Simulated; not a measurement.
# ZrCo3B2: a trial structure relaxed, part 2 of 3

Where does ZrCo3B2 go from the start given, structure reported for this formula (P6/mmm, No. 191)?

DFT PBEsol, scalar-relativistic, plane waves, PAW.

## 3. A loose first relaxation

Input file input.yaml:

```yaml
crystal:
  lattice:
    - [4.8629993338, 0.0, 0.0]
    - [-2.4314996669, 4.2114809616, 0.0]
    - [0.0, 0.0, 3.043]
  atoms:
    - { symbol: Zr, position: [0.0, 0.0, 0.0] }
    - { symbol: Co, position: [0.5, 0.0, 0.5] }
    - { symbol: Co, position: [0.5, 0.5, 0.5] }
    - { symbol: Co, position: [0.0, 0.5, 0.5] }
    - { symbol: B, position: [0.3333333333, 0.6666666667, 0.0] }
    - { symbol: B, position: [0.6666666667, 0.3333333333, 0.0] }
basis:
  ecutwfc: 420
kpoints:
  mp_grid: { grid: [6, 6, 6] }
hamiltonian:
  xc: pbesol
scf:
  occupations: { method: gaussian, width: 0.1 }
  lower_state_search: "off"
output:
  forces: true
  stress: true
  eigenvalues: true
relax:
  adjacent_minimum: "off"
  f_tol: 0.04
  max_steps: 70
  cell: { stress_tol: 0.4 }
```

Run with:

```
$ dft run input.yaml --threads 1 --pin off --max-ram 2560MiB --backend cpu --events-out ev --progress --plain --runs-dir out
```

Log:

```text
Warning: RAYON_NUM_THREADS=1 ignored (pool sized by the plan → 1); use --threads N
Engine: dft, aarch64-unknown-linux-gnu
Pseudopotentials: kind: paw
Pseudopotential: Zr, paw, valence charge 12, recommended cutoff 420 eV (normal), Zr.paw
Pseudopotential: Co, paw, valence charge 17, recommended cutoff 420 eV (normal), Co.paw
Pseudopotential: B, paw, valence charge 3, recommended cutoff 420 eV (normal), B.paw
Functional definition: PBEsol
  exchange = pbesol_x
  correlation = pbesol_c
Crystal: 6 atoms, lattice volume = 62.322 Å³
Basis set: ecut = 420 eV, 1193 PW (Γ), exchange–correlation on 72×72×48 points (8 copies of the dense FFT grid, shifted against one another)
Bands: 42, of which v1, the nominal top of the filled ones, is band 35 counted from 1 (34 counted from 0)
Symmetry: 24 space group operations
Space group: P6/mmm (ITA 191), of the structure as read, at distance tolerance 4.0e-5 Å
k-points: 28 of 216
Non-local potential: Zr, projectors of the file, l = 0: 3, l = 1: 2, l = 2: 2, l = 3: 2
Non-local potential: Co, projectors of the file, l = 0: 3, l = 1: 2, l = 2: 3, l = 3: 1
Non-local potential: B, projectors of the file, l = 0: 2, l = 1: 2, l = 2: 1
PAW form: soft (Blöchl's): semilocal exchange-correlation on the pseudo side does not see the compensation charge
PAW frozen core: Zr, regenerated for the run's functional, and the local potential with it (the file was generated under x = pbe(κ = 0.804, μ = 0.2195149727645171), c = pbe(β = 0.06672455060314922))
PAW frozen core: Co, regenerated for the run's functional, and the local potential with it (the file was generated under x = pbe(κ = 0.804, μ = 0.2195149727645171), c = pbe(β = 0.06672455060314922))
PAW frozen core: B, regenerated for the run's functional, and the local potential with it (the file was generated under x = pbe(κ = 0.804, μ = 0.2195149727645171), c = pbe(β = 0.06672455060314922))
PAW one-centre angular grid: Zr, 590 points (default); XC on 64 Gauss nodes
PAW one-centre angular grid: Co, 590 points (default); XC on 64 Gauss nodes
PAW one-centre angular grid: B, 110 points (default); XC on 64 Gauss nodes
Initial density: superposition of atomic densities (neutral atoms: chi_scale 0, normalization atom), corrected by the library's trained network
Initial wavefunctions: pseudopotential atomic-orbital guess
Functional: x = pbesol(κ = 0.804, μ = 0.12345679012345678), c = pbesol(β = 0.046)
SCF iter   1: F=—  HF=-19716.789451 eV  |F-HF|=—  |Δ(HF+E_count)|=         —  Δρ=1.71e-2  dr2=1.07e-1  ethr=1.77e-3  ⟨swp⟩=5.7  Hψ=4115  notcnv=0
preconditioner: auto → Kerker (q_TF=auto, 2.775 Å⁻¹)  [metal: Δε(μ)=0.066 eV  Ē_g=8.892 eV  σ=0.100 eV  W_gap=0.36  n_scr=26 (ndim 8)  ℏωp=30.8 eV  f_vac=0.000  D(μ)=2.81/eV (n_scr^D=26)]
SCF iter   2: F=—  HF=-19716.775843 eV  |F-HF|=—  |Δ(HF+E_count)|=   1.36e-2  Δρ=4.03e-3  dr2=7.12e-3  ethr=1.56e-4  ⟨swp⟩=2.7  Hψ=1898  notcnv=0  defer=28
SCF iter   3: F=—  HF=-19716.774654 eV  |F-HF|=—  |Δ(HF+E_count)|=   1.19e-3  Δρ=1.12e-3  dr2=7.68e-4  ethr=1.03e-5  ⟨swp⟩=2.1  Hψ=1969  notcnv=0  defer=28
SCF iter   4: F=—  HF=-19716.774406 eV  |F-HF|=—  |Δ(HF+E_count)|=   2.48e-4  Δρ=2.14e-4  dr2=2.63e-5  ethr=1.11e-6  ⟨swp⟩=2.0  Hψ=1614  notcnv=0  defer=28
SCF iter   5: F=—  HF=-19716.774392 eV  |F-HF|=—  |Δ(HF+E_count)|=   1.44e-5  Δρ=8.16e-5  dr2=2.43e-6  ethr=3.82e-8  ⟨swp⟩=2.0  Hψ=1634  notcnv=0  defer=28
SCF iter   6: F=—  HF=-19716.774392 eV  |F-HF|=—  |Δ(HF+E_count)|=   6.30e-8  Δρ=2.73e-5  dr2=3.41e-7  ethr=3.52e-9  ⟨swp⟩=2.2  Hψ=1809  notcnv=0  defer=28
SCF iter   7: F=—  HF=-19716.774392 eV  |F-HF|=—  |Δ(HF+E_count)|=   2.32e-8  Δρ=1.50e-5  dr2=1.24e-7  ethr=1.45e-10  ⟨swp⟩=7.7  Hψ=4703  notcnv=0
SCF iter   8: F=-19716.774392 eV  HF=-19716.774392 eV  |F-HF|=1.64e-9  |Δ(HF+E_count)|=   1.43e-8  Δρ=3.17e-6  dr2=3.65e-9  ethr=1.45e-10  ⟨swp⟩=3.8  Hψ=3314  notcnv=0
SCF 1 converged in 8 iterations: F = -19716.774392 eV  dr2 = 3.65e-9
relax step   1: F+E_penalty+E_count = -19716.77439183 eV  Δ(F+E_penalty+E_count) = +0.000e0 eV  max|allowed force component| = 3.701e-17 eV/Å  Δτ_max = 0.0000 Å  P = -8.914 GPa  Ω = 62.322 Å³  (8 SCF iters, dr2 threshold 1.00e-7 eV, accepted)
Crystal: 6 atoms, lattice volume = 60.720 Å³
Basis set: ecut = 420 eV, 1175 PW (Γ), exchange–correlation on 72×72×48 points (8 copies of the dense FFT grid, shifted against one another)
Initial density: handed on by an earlier stage of this run
Initial wavefunctions: those handed on with the density
iter 1 solved again at ethr=6.96e-5 eV; its pass at ethr=3.10e-3 eV (dr2=4.80e-2 eV) is discarded
SCF iter   1: F=—  HF=-19716.839915 eV  |F-HF|=—  |Δ(HF+E_count)|=         —  Δρ=1.03e-2  dr2=5.05e-2  ethr=6.96e-5  ⟨swp⟩=1.0  Hψ=4998  notcnv=0
preconditioner: auto → Kerker (q_TF=auto, 2.787 Å⁻¹)  [metal: Δε(μ)=0.032 eV  Ē_g=9.023 eV  σ=0.100 eV  W_gap=0.18  n_scr=26 (ndim 8)  ℏωp=31.2 eV  f_vac=0.000  D(μ)=2.48/eV (n_scr^D=26)]
SCF iter   2: F=—  HF=-19716.834545 eV  |F-HF|=—  |Δ(HF+E_count)|=   5.37e-3  Δρ=2.98e-3  dr2=5.58e-3  ethr=6.96e-5  ⟨swp⟩=1.6  Hψ=1203  notcnv=0
SCF iter   3: F=—  HF=-19716.833602 eV  |F-HF|=—  |Δ(HF+E_count)|=   9.43e-4  Δρ=7.05e-4  dr2=3.94e-4  ethr=8.08e-6  ⟨swp⟩=2.3  Hψ=1480  notcnv=0
SCF iter   4: F=—  HF=-19716.833572 eV  |F-HF|=—  |Δ(HF+E_count)|=   3.02e-5  Δρ=4.07e-4  dr2=8.71e-5  ethr=5.72e-7  ⟨swp⟩=2.0  Hψ=1698  notcnv=0
SCF iter   5: F=—  HF=-19716.833561 eV  |F-HF|=—  |Δ(HF+E_count)|=   1.08e-5  Δρ=3.69e-5  dr2=1.31e-6  ethr=1.26e-7  ⟨swp⟩=1.0  Hψ=1183  notcnv=0
SCF iter   6: F=-19716.833561 eV  HF=-19716.833561 eV  |F-HF|=1.09e-7  |Δ(HF+E_count)|=   2.09e-7  Δρ=1.22e-5  dr2=1.21e-7  ethr=8.70e-10  ⟨swp⟩=5.0  Hψ=4447  notcnv=0
SCF 2 converged in 6 iterations: F = -19716.833561 eV  dr2 = 1.21e-7
relax step   2: F+E_penalty+E_count = -19716.83356059 eV  Δ(F+E_penalty+E_count) = -5.917e-2 eV  max|allowed force component| = 1.480e-16 eV/Å  Δτ_max = 0.0000 Å  P = -2.560 GPa  Ω = 60.720 Å³  energy of the carried Pulay correction = +1.650e-3 eV  (6 SCF iters, dr2 threshold 6.00e-7 eV, accepted)
Crystal: 6 atoms, lattice volume = 60.116 Å³
Basis set: ecut = 420 eV, 1163 PW (Γ), exchange–correlation on 72×72×48 points (8 copies of the dense FFT grid, shifted against one another)
iter 1 solved again at ethr=1.52e-5 eV; its pass at ethr=3.10e-3 eV (dr2=1.05e-2 eV) is discarded
SCF iter   1: F=—  HF=-19716.840341 eV  |F-HF|=—  |Δ(HF+E_count)|=         —  Δρ=4.59e-3  dr2=1.04e-2  ethr=1.52e-5  ⟨swp⟩=1.0  Hψ=4986  notcnv=0
preconditioner: auto → Kerker (q_TF=auto, 2.792 Å⁻¹)  [metal: Δε(μ)=0.069 eV  Ē_g=9.075 eV  σ=0.100 eV  W_gap=0.35  n_scr=26 (ndim 8)  ℏωp=31.4 eV  f_vac=0.000  D(μ)=2.50/eV (n_scr^D=26)]
SCF iter   2: F=—  HF=-19716.839393 eV  |F-HF|=—  |Δ(HF+E_count)|=   9.49e-4  Δρ=1.34e-3  dr2=1.15e-3  ethr=1.50e-5  ⟨swp⟩=1.5  Hψ=1193  notcnv=0
SCF iter   3: F=—  HF=-19716.839232 eV  |F-HF|=—  |Δ(HF+E_count)|=   1.60e-4  Δρ=2.95e-4  dr2=6.11e-5  ethr=1.66e-6  ⟨swp⟩=1.7  Hψ=1198  notcnv=0
SCF iter   4: F=—  HF=-19716.839244 eV  |F-HF|=—  |Δ(HF+E_count)|=   1.13e-5  Δρ=1.59e-4  dr2=1.06e-5  ethr=8.86e-8  ⟨swp⟩=2.0  Hψ=1701  notcnv=0
iter 5 did not close the SCF: its close was put off for the readings that it lacked (scf_convergence_deferred on its scf_iter line)
SCF iter   5: F=-19716.839242 eV  HF=-19716.839242 eV  |F-HF|=1.47e-7  |Δ(HF+E_count)|=   1.53e-6  Δρ=1.97e-5  dr2=2.28e-7  ethr=1.53e-8  ⟨swp⟩=1.2  Hψ=1185  notcnv=0
SCF iter   6: F=-19716.839242 eV  HF=-19716.839242 eV  |F-HF|=1.59e-8  |Δ(HF+E_count)|=   5.63e-8  Δρ=7.58e-6  dr2=2.10e-8  ethr=3.31e-10  ⟨swp⟩=2.5  Hψ=3976  notcnv=0
SCF 3 converged in 6 iterations: F = -19716.839242 eV  dr2 = 2.10e-8
relax step   3: F+E_penalty+E_count = -19716.83924216 eV  Δ(F+E_penalty+E_count) = -5.682e-3 eV  max|allowed force component| = 1.850e-16 eV/Å  Δτ_max = 0.0000 Å  P = +0.054 GPa  Ω = 60.116 Å³  energy of the carried Pulay correction = +2.277e-3 eV  (6 SCF iters, dr2 threshold 6.00e-7 eV, accepted)
iter 1 solved again at ethr=5.52e-7 eV; its pass at ethr=3.10e-3 eV (dr2=3.81e-4 eV) is discarded
SCF iter   1: F=—  HF=-19716.839640 eV  |F-HF|=—  |Δ(HF+E_count)|=         —  Δρ=6.58e-4  dr2=3.85e-4  ethr=5.52e-7  ⟨swp⟩=2.1  Hψ=4892  notcnv=0
preconditioner: auto → Kerker (q_TF=auto, 2.792 Å⁻¹)  [metal: Δε(μ)=0.069 eV  Ē_g=9.077 eV  σ=0.100 eV  W_gap=0.36  n_scr=26 (ndim 8)  ℏωp=31.4 eV  f_vac=0.000  D(μ)=2.56/eV (n_scr^D=26)]
SCF iter   2: F=—  HF=-19716.839606 eV  |F-HF|=—  |Δ(HF+E_count)|=   3.46e-5  Δρ=2.92e-4  dr2=9.80e-5  ethr=5.52e-7  ⟨swp⟩=1.0  Hψ=1176  notcnv=0
SCF iter   3: F=—  HF=-19716.839591 eV  |F-HF|=—  |Δ(HF+E_count)|=   1.44e-5  Δρ=9.04e-5  dr2=5.20e-6  ethr=1.42e-7  ⟨swp⟩=1.4  Hψ=1189  notcnv=0
iter 4 did not close the SCF: its close was put off for the readings that it lacked (scf_convergence_deferred on its scf_iter line)
SCF iter   4: F=-19716.839590 eV  HF=-19716.839591 eV  |F-HF|=1.64e-7  |Δ(HF+E_count)|=   7.72e-7  Δρ=2.91e-5  dr2=2.91e-7  ethr=7.53e-9  ⟨swp⟩=2.0  Hψ=1572  notcnv=0
iter 5 did not close the SCF: its close was put off for the readings that it lacked (scf_convergence_deferred on its scf_iter line)
SCF iter   5: F=-19716.839590 eV  HF=-19716.839590 eV  |F-HF|=3.29e-9  |Δ(HF+E_count)|=   6.76e-8  Δρ=6.06e-6  dr2=8.07e-9  ethr=4.21e-10  ⟨swp⟩=2.0  Hψ=1758  notcnv=0
SCF iter   6: F=-19716.839590 eV  HF=-19716.839590 eV  |F-HF|=1.37e-9  |Δ(HF+E_count)|=  2.91e-11  Δρ=2.79e-6  dr2=2.81e-9  ethr=1.17e-11  ⟨swp⟩=2.0  Hψ=3397  notcnv=0
SCF 4 converged in 6 iterations: F = -19716.839590 eV  dr2 = 2.81e-9
relax step   4: F+E_penalty+E_count = -19716.83959049 eV  Δ(F+E_penalty+E_count) = -3.483e-4 eV  max|allowed force component| = 4.441e-16 eV/Å  Δτ_max = 0.0000 Å  P = +0.047 GPa  Ω = 60.116 Å³  energy of the carried Pulay correction = +2.274e-3 eV  (6 SCF iters, dr2 threshold 5.38e-7 eV, accepted)
Initial wavefunctions: pseudopotential atomic-orbital guess (no wavefunctions were taken with the density)
iter 1 solved again at ethr=9.81e-8 eV; its pass at ethr=3.10e-3 eV (dr2=6.77e-5 eV) is discarded
SCF iter   1: F=—  HF=-19716.837532 eV  |F-HF|=—  |Δ(HF+E_count)|=         —  Δρ=1.77e-4  dr2=3.01e-6  ethr=9.81e-8  ⟨swp⟩=3.4  Hψ=7151  notcnv=0
preconditioner: auto → Kerker (q_TF=auto, 2.792 Å⁻¹)  [metal: Δε(μ)=0.069 eV  Ē_g=9.078 eV  σ=0.100 eV  W_gap=0.35  n_scr=26 (ndim 8)  ℏωp=31.4 eV  f_vac=0.000  D(μ)=2.55/eV (n_scr^D=26)]
SCF iter   2: F=—  HF=-19716.837544 eV  |F-HF|=—  |Δ(HF+E_count)|=   1.23e-5  Δρ=1.21e-4  dr2=2.62e-6  ethr=4.36e-9  ⟨swp⟩=2.6  Hψ=2145  notcnv=0
SCF iter   3: F=—  HF=-19716.837544 eV  |F-HF|=—  |Δ(HF+E_count)|=   7.02e-7  Δρ=2.84e-5  dr2=2.13e-7  ethr=3.80e-9  ⟨swp⟩=2.0  Hψ=1471  notcnv=0
SCF iter   4: F=—  HF=-19716.837544 eV  |F-HF|=—  |Δ(HF+E_count)|=   2.04e-8  Δρ=3.69e-6  dr2=4.06e-9  ethr=3.09e-10  ⟨swp⟩=2.0  Hψ=1590  notcnv=0
iter 5 did not close the SCF: its close was put off for the readings that it lacked (scf_convergence_deferred on its scf_iter line)
SCF iter   5: F=-19716.837544 eV  HF=-19716.837544 eV  |F-HF|=2.56e-9  |Δ(HF+E_count)|=   9.84e-9  Δρ=2.24e-6  dr2=3.44e-9  ethr=5.88e-12  ⟨swp⟩=2.0  Hψ=2152  notcnv=0
SCF iter   6: F=-19716.837544 eV  HF=-19716.837544 eV  |F-HF|=3.64e-11  |Δ(HF+E_count)|=  2.47e-10  Δρ=3.80e-7  dr2=5.19e-11  ethr=4.98e-12  ⟨swp⟩=2.6  Hψ=3538  notcnv=0
SCF 5 converged in 6 iterations: F = -19716.837544 eV  dr2 = 5.19e-11
relax step   5: F+E_penalty+E_count = -19716.83754375 eV  Δ(F+E_penalty+E_count) = +2.047e-3 eV  max|allowed force component| = 4.595e-16 eV/Å  Δτ_max = 0.0000 Å  P = +0.004 GPa  Ω = 60.116 Å³  stress off target by 3.24e-1 GPa  SCF on the basis re-selected at this cell (its energy is not comparable with the rows above)  (6 SCF iters)
basis re-selected at this cell: Δ(F+E_penalty+E_count) = +2.047e-3 eV, ΔP = -0.043 GPa vs the last step (what re-selecting the basis moved, of the pressure what is left beyond the Pulay correction that the steps carried, after the strain that the cell walked since its last selection, with what the two solves' SCF thresholds leave and, on support functions, any second-order correction that the steps lacked; it is no measure of the basis error at this ecutwfc). This SCF's stress stands 3.24e-1 GPa from its target on what of the cell is left free (relax.cell.stress_tol is 4.00e-1 GPa) and its largest allowed force component is 4.60e-16 eV/Å (relax.f_tol is 4.00e-2 eV/Å): within both
SCF converged after 6 iterations
Free energy (F): -19716.837544 eV
Harris-Foulkes:  -19716.837544 eV  (|F-HF|=3.64e-11)
Internal energy: -19716.824811 eV  (E = F + TS)
E sigma→0 (E₀):  -19716.831177 eV
Entropy (-TS):   -0.012733 eV (-2.122 meV/atom)
Fermi energy:    18.094527 eV
--- Per-component energies (eV) ---
  E_band       = -745.994468
  E_kinetic    = 1808.498688
  E_local      = -10414.340671  (includes V_loc(G=0)·N_el)
  E_nonlocal   = 1463.456789
  E_hartree    = 4416.559880
  E_xc         = -705.894047
  E_vxc        = -891.051613  (∫ρ·V_xc dr)
  E_paw        = -7496.233460  (= ΣΔE_a)
  E_vpaw       = -1545.678448  (= ΣTr[D̂ρ^β])
  E_aug_tail   = 0.000210  (compensation charges beyond the density's cutoff)
  E_ewald      = -8789.632602
  E_core_change = 0.760400  (= ΣΔE_core)
  E_smearing   = -0.012733  (= −TS)
  E_closure    = -0.000000  (closes the sum)
  Σ components = -19716.837544   (vs F -19716.837544, Δ=0.00e0)
--- Forces (eV/Å), atoms counted from 1 ---
  atom   1  Zr    -0.00000000     0.00000000     0.00000000
  atom   2  Co    -0.00000000    -0.00000000     0.00000000
  atom   3  Co     0.00000000     0.00000000     0.00000000
  atom   4  Co     0.00000000    -0.00000000     0.00000000
  atom   5  B     -0.00000000    -0.00000000     0.00000000
  atom   6  B      0.00000000     0.00000000    -0.00000000
  max |Σ_I F_I| component: 3.70e-17 eV/Å
--- Stress (GPa, compression-positive) ---
        0.168137      -0.000000      -0.000000
        0.000000       0.168137      -0.000000
        0.000000      -0.000000      -0.323677
  P = ⅓ Tr σ = 0.0042 GPa (0.042 kbar)
--- Band table (eV; the first three rows and the last of 28) ---
  k-point 0: bands = ["-76.6659", "-76.6202", "-76.6202", "-40.4911", "-40.2097", "-40.2097", "-40.0668", "-40.0235", "-40.0235", "-39.8953", "-39.8953", "-39.7953", "-30.5507", "-8.6633", "-8.6633", "-8.1811", "6.5959", "11.7930", "11.7930", "12.2024", "13.2039", "13.4640", "13.8985", "15.1557", "15.1557", "15.7859", "15.7859", "17.1106", "17.1106", "17.2103", "17.2103", "17.3323", "17.3323", "17.5717", "18.5325", "18.6018", "18.9034", "19.5804", "19.5804", "22.3836", "22.3836", "24.1685"]
  k-point 1: bands = ["-76.6655", "-76.6199", "-76.6199", "-40.4906", "-40.2091", "-40.2091", "-40.0734", "-40.0296", "-40.0296", "-39.8948", "-39.8948", "-39.7949", "-30.5258", "-8.6377", "-8.6377", "-8.4222", "7.0369", "11.5843", "12.2404", "12.2404", "13.4339", "13.9773", "13.9875", "15.1769", "15.1769", "15.2320", "15.2320", "16.9441", "16.9441", "17.1727", "17.1727", "17.4731", "17.6564", "17.6564", "18.0085", "18.6041", "19.3030", "19.3030", "19.5460", "21.9787", "21.9787", "24.0178"]
  k-point 2: bands = ["-76.6647", "-76.6192", "-76.6192", "-40.4895", "-40.2078", "-40.2078", "-40.0866", "-40.0416", "-40.0416", "-39.8937", "-39.8937", "-39.7942", "-30.4754", "-8.8797", "-8.5860", "-8.5860", "8.2691", "10.9552", "12.1119", "13.4481", "13.4481", "14.4274", "14.4274", "14.7121", "15.0083", "15.3155", "15.3155", "16.6368", "16.6368", "17.2006", "17.2006", "17.2011", "17.2840", "17.3080", "17.3080", "18.4262", "18.4262", "18.6085", "21.7372", "22.8833", "22.8833", "23.1953"]
  k-point 27: bands = ["-76.6417", "-76.6417", "-76.6189", "-40.3397", "-40.3397", "-40.1812", "-40.0703", "-40.0703", "-40.0477", "-39.9201", "-39.8528", "-39.8528", "-30.4505", "-9.0842", "-8.5636", "-8.5636", "10.4877", "10.4877", "12.1048", "12.1048", "12.8982", "14.5485", "14.5485", "14.5893", "14.5893", "15.4237", "15.5679", "16.7083", "16.8509", "16.8509", "16.9154", "16.9154", "17.2426", "17.2426", "17.5887", "18.0458", "19.1340", "20.9568", "20.9568", "21.0357", "21.0357", "23.5501"]
--- Relaxed structure (4 steps of the walk, 4 accepted, 1 SCFs on fresh bases) ---
  F+E_penalty+E_count = -19716.83754375 eV   max|allowed force component| = 4.595e-16 eV/Å   (the final SCF, on the basis selected at the relaxed cell)
  cell:  # Å, volume = 60.1155 Å³
    - [4.803402774303106, -6.299408323020567e-34, -4.724556242265425e-34]
    - [-2.401701387151553, 4.15986882715514, 3.3851745529852635e-34]
    - [-2.7100057022979924e-34, -2.46364154754363e-35, 3.008554303064705]
  atoms:
    - { symbol: Zr, position: [3.4635099307709136e-34, -1.246472819807128e-35, -2.1632495447271804e-36] }
    - { symbol: Co, position: [0.49999999999999994, -1.2941087237488007e-35, 0.5] }
    - { symbol: Co, position: [0.49999999999999994, 0.49999999999999994, 0.5] }
    - { symbol: Co, position: [2.9689828725407177e-35, 0.49999999999999994, 0.5] }
    - { symbol: B, position: [0.33333333333333326, 0.6666666666666666, -2.7875015562055946e-35] }
    - { symbol: B, position: [0.6666666666666667, 0.33333333333333326, 1.860394608465376e-35] }
```

Run time: 27 s. Hardware: 1 thread of Arm Neoverse V1, shared host; peak memory 0.39 GiB.

The steps of the relaxation:

| step | energy from step 1 (eV/cell) | largest force component (eV/Å) | pressure (GPa) | volume (Å³) |
| --- | --- | --- | --- | --- |
| 1 | 0.0000 | 0.0000 | -8.91 | 62.32 |
| 2 | -0.0592 | 0.0000 | -2.56 | 60.72 |
| 3 | -0.0648 | 0.0000 | 0.05 | 60.12 |
| 4 | -0.0652 | 0.0000 | 0.05 | 60.12 |
| 5 | -0.0632 | 0.0000 | 0.00 | 60.12 |

Step 1 is the start. Step 5 repeats the geometry before it on a plane-wave basis chosen anew for that cell, so its energy need not be comparable with the rows above.

|  | before | after | change |
| --- | --- | --- | --- |
| a (Å) | 4.863 | 4.803 | -1.2 % |
| b (Å) | 4.863 | 4.803 | -1.2 % |
| c (Å) | 3.043 | 3.009 | -1.1 % |
| volume (Å³/atom) | 10.39 | 10.02 | -3.5 % |
| shortest distance (Å) | 2.070 | 2.046 | -1.2 % |
| space group (0.01 Å) | P6/mmm | P6/mmm | same |

Forces and stress were held to the start's 24 operations: a distortion of lower symmetry was not tested.

[end of part 2 of 3]
